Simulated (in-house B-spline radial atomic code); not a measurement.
# Ir¹⁵⁺: excited configurations

Wanted: excitation energies of Ir¹⁵⁺ as differences of total energies (ΔSCF).

The numbers are computed with in-house B-spline radial atomic code version 1 (Dirac-Hartree-Fock, average of configuration, Fermi nucleus, basis-set limit), except any that are marked as measured or tabulated.

## Step 1: Starting point

```
element       : iridium (Z = 77)
charge        : +15
electrons     : 62
configuration : [Kr] 4d10 4f14 5s2
Hamiltonian   : Dirac-Coulomb
nucleus       : Fermi, rms radius 5.403 fm
```

The outer shells:

[Kr] 4d10 4f14 5s2
```
[Kr] core
4d [↑↓][↑↓][↑↓][↑↓][↑↓]
4f [↑↓][↑↓][↑↓][↑↓][↑↓][↑↓][↑↓]
5s [↑↓]
```

Settings, as recorded:

```ini
Z = 77
electrons = 62.0
configuration = [Kr] 4d10 4f14 5s2
hamiltonian = dirac
method = hf
spin_polarised = False
nucleus = fermi
rms_radius = 5.4032
mass_number = 193
atomic_mass = 192.962923753
speed_of_light = 137.035999084
```

This reference run was done before. Its total energy is -17771.800176 hartree, and its levels are (the highest eight at most):

```csv
orbital,occupation,energy (eV),<r> (bohr)
4s1/2,2,-1021.87,0.4225
4p1/2,2,-907.92,0.4269
4p3/2,4,-820.90,0.4580
4d3/2,4,-635.30,0.4673
4d5/2,6,-618.85,0.4779
4f5/2,6,-379.64,0.5023
5s1/2,2,-376.57,0.9019
4f7/2,8,-376.29,0.5083
```

## Step 2: Configuration [Kr] 4d9 4f14 5s2 7f1

Settings: those of step 1 with these lines changed.

```diff
@@ -2,3 +2,3 @@
 electrons = 62.0
-configuration = [Kr] 4d10 4f14 5s2
+configuration = [Kr] 4d9 4f14 5s2 7f1
 hamiltonian = dirac
```

Main fields of the result record, rounded:

```text
{
  "status": "converged",
  "iterations": 10,
  "energy [hartree]": {"total": -17752.2410736, "kinetic": 20222.3354387, "nuclear": -43786.8386602, "coulomb": 6139.96344072, "exact_exchange": -327.701292894},
  "breit [hartree]": {"gaunt": 22.03571, "retardation": -2.330972, "frequency_dependence": -0.4069341},
  "qed [hartree]": {"self_energy": 16.34269, "uehling": -3.211713, "wichmann_kroll": 0.1352551},
  "recoil [hartree]": 0.03088578,
  "total_with_corrections [hartree]": -17719.6461483,
  "orbitals [hartree, bohr; first row names the columns]": [
    ["name", "occ", "eps", "<r>"],
    ["1s1/2", 2.0, -2828.3676, 0.017439],
    ["2s1/2", 2.0, -510.49148, 0.072901],
    ["2p1/2", 2.0, -488.57479, 0.060232],
    ["2p3/2", 4.0, -428.61879, 0.068496],
    ["3s1/2", 2.0, -131.21782, 0.18938],
    ["3p1/2", 2.0, -121.443, 0.17986],
    ["3p3/2", 4.0, -108.10745, 0.19494],
    ["3d3/2", 4.0, -92.052937, 0.17056],
    ["3d5/2", 6.0, -89.19606, 0.17521],
    ["4s1/2", 2.0, -38.663768, 0.42125],
    ["4p1/2", 2.0, -34.449232, 0.4253],
    ["4p3/2", 4.0, -31.225587, 0.45598],
    ["4d3/2", 3.6, -24.460606, 0.46376],
    ["4d5/2", 5.4, -23.849465, 0.47406],
    ["4f5/2", 6.0, -15.012103, 0.49294],
    ["4f7/2", 8.0, -14.885703, 0.49851],
    ["5s1/2", 2.0, -14.561643, 0.88743],
    ["7f5/2", 0.42857, -3.2454028, 3.3361],
    ["7f7/2", 0.57143, -3.238364, 3.344]
  ],
  "sum_r [bohr^k]": {"-1": 568.6984, "1": 23.63454, "2": 23.20449},
  "energy_minus_base [hartree]": 19.5591022,
  "energy_minus_base_with_corrections [hartree]": 19.542855
}
```

It took 2.5 s on 1 thread, shared host.

energy_minus_base is the energy less that of the reference run.

## Step 3: Run with [Kr] 4d9 4f14 5s2 7g1

Settings: those of step 2 with these lines changed.

```diff
@@ -2,3 +2,3 @@
 electrons = 62.0
-configuration = [Kr] 4d9 4f14 5s2 7f1
+configuration = [Kr] 4d9 4f14 5s2 7g1
 hamiltonian = dirac
```

Results of the run:

```text
{
  "status": "converged",
  "iterations": 10,
  "energy [hartree]": {"total": -17751.6947946, "kinetic": 20221.8107365, "nuclear": -43783.2360611, "coulomb": 6137.4197037, "exact_exchange": -327.689173652},
  "breit [hartree]": {"gaunt": 22.03563, "retardation": -2.330948, "frequency_dependence": -0.4069423},
  "qed [hartree]": {"self_energy": 16.34277, "uehling": -3.211724, "wichmann_kroll": 0.1352556},
  "recoil [hartree]": 0.03088445,
  "total_with_corrections [hartree]": -17719.0998752,
  "orbitals [hartree, bohr; first row names the columns]": [
    ["name", "occ", "eps", "<r>"],
    ["1s1/2", 2.0, -2828.4148, 0.017439],
    ["2s1/2", 2.0, -510.54014, 0.072902],
    ["2p1/2", 2.0, -488.62316, 0.060232],
    ["2p3/2", 4.0, -428.66736, 0.068496],
    ["3s1/2", 2.0, -131.2657, 0.18937],
    ["3p1/2", 2.0, -121.49097, 0.17985],
    ["3p3/2", 4.0, -108.15489, 0.19494],
    ["3d3/2", 4.0, -92.100839, 0.17055],
    ["3d5/2", 6.0, -89.243855, 0.1752],
    ["4s1/2", 2.0, -38.701519, 0.4212],
    ["4p1/2", 2.0, -34.486884, 0.42524],
    ["4p3/2", 4.0, -31.262155, 0.45592],
    ["4d3/2", 3.6, -24.497142, 0.46367],
    ["4d5/2", 5.4, -23.885702, 0.47397],
    ["4f5/2", 6.0, -15.048406, 0.49278],
    ["4f7/2", 8.0, -14.921857, 0.49835],
    ["5s1/2", 2.0, -14.590515, 0.88735],
    ["7g7/2", 0.44444, -2.6947676, 3.7891],
    ["7g9/2", 0.55556, -2.6950377, 3.7888]
  ],
  "sum_r [bohr^k]": {"-1": 568.6517, "1": 24.07909, "2": 26.97054},
  "energy_minus_base [hartree]": 20.1053812,
  "energy_minus_base_with_corrections [hartree]": 20.0891282
}
```

It took 3.6 s on 1 thread, shared host.

## Step 4: Configuration [Kr] 4d9 4f14 5s2 5f1

Settings: those of step 3 with these lines changed.

```diff
@@ -2,3 +2,3 @@
 electrons = 62.0
-configuration = [Kr] 4d9 4f14 5s2 7g1
+configuration = [Kr] 4d9 4f14 5s2 5f1
 hamiltonian = dirac
```

Results of the run:

```text
{
  "status": "converged",
  "iterations": 10,
  "energy [hartree]": {"total": -17756.0790721, "kinetic": 20226.0732911, "nuclear": -43821.1802634, "coulomb": 6166.84620824, "exact_exchange": -327.818308087},
  "breit [hartree]": {"gaunt": 22.03559, "retardation": -2.330994, "frequency_dependence": -0.4069198},
  "qed [hartree]": {"self_energy": 16.3423, "uehling": -3.211648, "wichmann_kroll": 0.1352524},
  "recoil [hartree]": 0.0308919,
  "total_with_corrections [hartree]": -17723.4845975,
  "orbitals [hartree, bohr; first row names the columns]": [
    ["name", "occ", "eps", "<r>"],
    ["1s1/2", 2.0, -2827.9194, 0.017439],
    ["2s1/2", 2.0, -510.03898, 0.072901],
    ["2p1/2", 2.0, -488.12329, 0.060232],
    ["2p3/2", 4.0, -428.16668, 0.068495],
    ["3s1/2", 2.0, -130.76366, 0.18938],
    ["3p1/2", 2.0, -120.9891, 0.17986],
    ["3p3/2", 4.0, -107.65417, 0.19495],
    ["3d3/2", 4.0, -91.599502, 0.17056],
    ["3d5/2", 6.0, -88.742689, 0.17521],
    ["4s1/2", 2.0, -38.227674, 0.42137],
    ["4p1/2", 2.0, -34.014001, 0.42544],
    ["4p3/2", 4.0, -30.793086, 0.45617],
    ["4d3/2", 3.6, -24.029257, 0.46406],
    ["4d5/2", 5.4, -23.418957, 0.4744],
    ["4f5/2", 6.0, -14.584877, 0.49392],
    ["4f7/2", 8.0, -14.458972, 0.49954],
    ["5s1/2", 2.0, -14.178583, 0.89066],
    ["5f5/2", 0.42857, -7.0969761, 1.3312],
    ["5f7/2", 0.57143, -7.0730039, 1.3369]
  ],
  "sum_r [bohr^k]": {"-1": 569.1444, "1": 21.65328, "2": 12.64863},
  "energy_minus_base [hartree]": 15.7211037,
  "energy_minus_base_with_corrections [hartree]": 15.7044059
}
```

Wall time 2.3 s (1 thread, shared host).

## Step 5: Run with [Kr] 4d9 4f14 5s2 6d1

Settings: those of step 4 with these lines changed.

```diff
@@ -2,3 +2,3 @@
 electrons = 62.0
-configuration = [Kr] 4d9 4f14 5s2 5f1
+configuration = [Kr] 4d9 4f14 5s2 6d1
 hamiltonian = dirac
```

Results of the run:

```text
{
  "status": "converged",
  "iterations": 10,
  "energy [hartree]": {"total": -17754.7917328, "kinetic": 20224.9208371, "nuclear": -43805.6489607, "coulomb": 6153.68347423, "exact_exchange": -327.747083439},
  "breit [hartree]": {"gaunt": 22.03785, "retardation": -2.33134, "frequency_dependence": -0.4069321},
  "qed [hartree]": {"self_energy": 16.34258, "uehling": -3.211684, "wichmann_kroll": 0.1352539},
  "recoil [hartree]": 0.0308899,
  "total_with_corrections [hartree]": -17722.195112,
  "orbitals [hartree, bohr; first row names the columns]": [
    ["name", "occ", "eps", "<r>"],
    ["1s1/2", 2.0, -2828.1223, 0.017439],
    ["2s1/2", 2.0, -510.25122, 0.072902],
    ["2p1/2", 2.0, -488.3331, 0.060232],
    ["2p3/2", 4.0, -428.37821, 0.068497],
    ["3s1/2", 2.0, -130.99155, 0.18938],
    ["3p1/2", 2.0, -121.21582, 0.17986],
    ["3p3/2", 4.0, -107.88125, 0.19495],
    ["3d3/2", 4.0, -91.824864, 0.17056],
    ["3d5/2", 6.0, -88.968388, 0.17521],
    ["4s1/2", 2.0, -38.444088, 0.42127],
    ["4p1/2", 2.0, -34.22988, 0.42533],
    ["4p3/2", 4.0, -31.006654, 0.45604],
    ["4d3/2", 3.6, -24.24285, 0.46382],
    ["4d5/2", 5.4, -23.631958, 0.47413],
    ["4f5/2", 6.0, -14.793673, 0.49331],
    ["4f7/2", 8.0, -14.667382, 0.4989],
    ["5s1/2", 2.0, -14.362243, 0.88821],
    ["6d3/2", 0.4, -5.8250929, 1.9156],
    ["6d5/2", 0.6, -5.771232, 1.9347]
  ],
  "sum_r [bohr^k]": {"-1": 568.9427, "1": 22.22886, "2": 14.76583},
  "energy_minus_base [hartree]": 17.008443,
  "energy_minus_base_with_corrections [hartree]": 16.9938914
}
```

It took 2.8 s on 1 thread, shared host.

## Step 6: Run with [Kr] 4d10 4f13 5s2 7f1

Settings: those of step 5 with these lines changed.

```diff
@@ -2,3 +2,3 @@
 electrons = 62.0
-configuration = [Kr] 4d9 4f14 5s2 6d1
+configuration = [Kr] 4d10 4f13 5s2 7f1
 hamiltonian = dirac
```

Results of the run:

```text
{
  "status": "converged",
  "iterations": 10,
  "energy [hartree]": {"total": -17761.3279825, "kinetic": 20231.9494434, "nuclear": -43809.8560947, "coulomb": 6145.2188011, "exact_exchange": -328.640132279},
  "breit [hartree]": {"gaunt": 22.05953, "retardation": -2.334768, "frequency_dependence": -0.4069382},
  "qed [hartree]": {"self_energy": 16.34228, "uehling": -3.211542, "wichmann_kroll": 0.135248},
  "recoil [hartree]": 0.03088092,
  "total_with_corrections [hartree]": -17728.7132884,
  "orbitals [hartree, bohr; first row names the columns]": [
    ["name", "occ", "eps", "<r>"],
    ["1s1/2", 2.0, -2828.0624, 0.017439],
    ["2s1/2", 2.0, -510.24988, 0.07291],
    ["2p1/2", 2.0, -488.31552, 0.06024],
    ["2p3/2", 4.0, -428.373, 0.068507],
    ["3s1/2", 2.0, -131.14885, 0.18943],
    ["3p1/2", 2.0, -121.36227, 0.17992],
    ["3p3/2", 4.0, -108.03772, 0.19501],
    ["3d3/2", 4.0, -91.961917, 0.17044],
    ["3d5/2", 6.0, -89.109691, 0.17507],
    ["4s1/2", 2.0, -38.671304, 0.42131],
    ["4p1/2", 2.0, -34.472581, 0.42536],
    ["4p3/2", 4.0, -31.247774, 0.456],
    ["4d3/2", 4.0, -24.401115, 0.46417],
    ["4d5/2", 6.0, -23.788794, 0.47453],
    ["4f5/2", 5.5714, -15.023113, 0.49288],
    ["4f7/2", 7.4286, -14.896798, 0.49847],
    ["5s1/2", 2.0, -14.552451, 0.88784],
    ["7f5/2", 0.42857, -3.2437693, 3.3378],
    ["7f7/2", 0.57143, -3.2367311, 3.3457]
  ],
  "sum_r [bohr^k]": {"-1": 568.9974, "1": 23.61428, "2": 23.18496},
  "energy_minus_base [hartree]": 10.4721933,
  "energy_minus_base_with_corrections [hartree]": 10.475715
}
```

It took 2.9 s on 1 thread, shared host.

## Step 7: The excitation energies

| net move | configuration | energy above the reference (eV) | with Breit, QED, recoil (eV) | largest <r> (bohr) |
| --- | --- | --- | --- | --- |
| 4f → 7f | [Kr] 4d10 4f13 5s2 7f1 | 284.96 | 285.06 | 3.35 |
| 4d → 5f | [Kr] 4d9 4f14 5s2 5f1 | 427.79 | 427.34 | 1.34 |
| 4d → 6d | [Kr] 4d9 4f14 5s2 6d1 | 462.82 | 462.43 | 1.93 |
| 4d → 7f | [Kr] 4d9 4f14 5s2 7f1 | 532.23 | 531.79 | 3.34 |
| 4d → 7g | [Kr] 4d9 4f14 5s2 7g1 | 547.10 | 546.65 | 3.79 |

Quantum defects of the promoted electron, δ = n − ζ/√(−2ε) with ζ = 16 and ε its orbital energy in hartree:

| promotion | δ |
| --- | --- |
| 4f → 7f | 0.714 |
| 4d → 6d | 1.299 |
| 4d → 7f | 0.716 |
| 4d → 7g | 0.108 |

**Reading.** The lowest of them is 4f → 7f at 284.96 eV and the highest 4d → 7g at 547.10 eV. Koopmans' estimate of the ionisation threshold is 376.29 eV; 4 configurations exceed it by over 2 % and could autoionise. Two partly filled shells share a symmetry and can mix in the average, which may lower the energy, for: 4f → 7f; 4d → 6d. These are averages over configurations, without correlation, not spectroscopic levels.
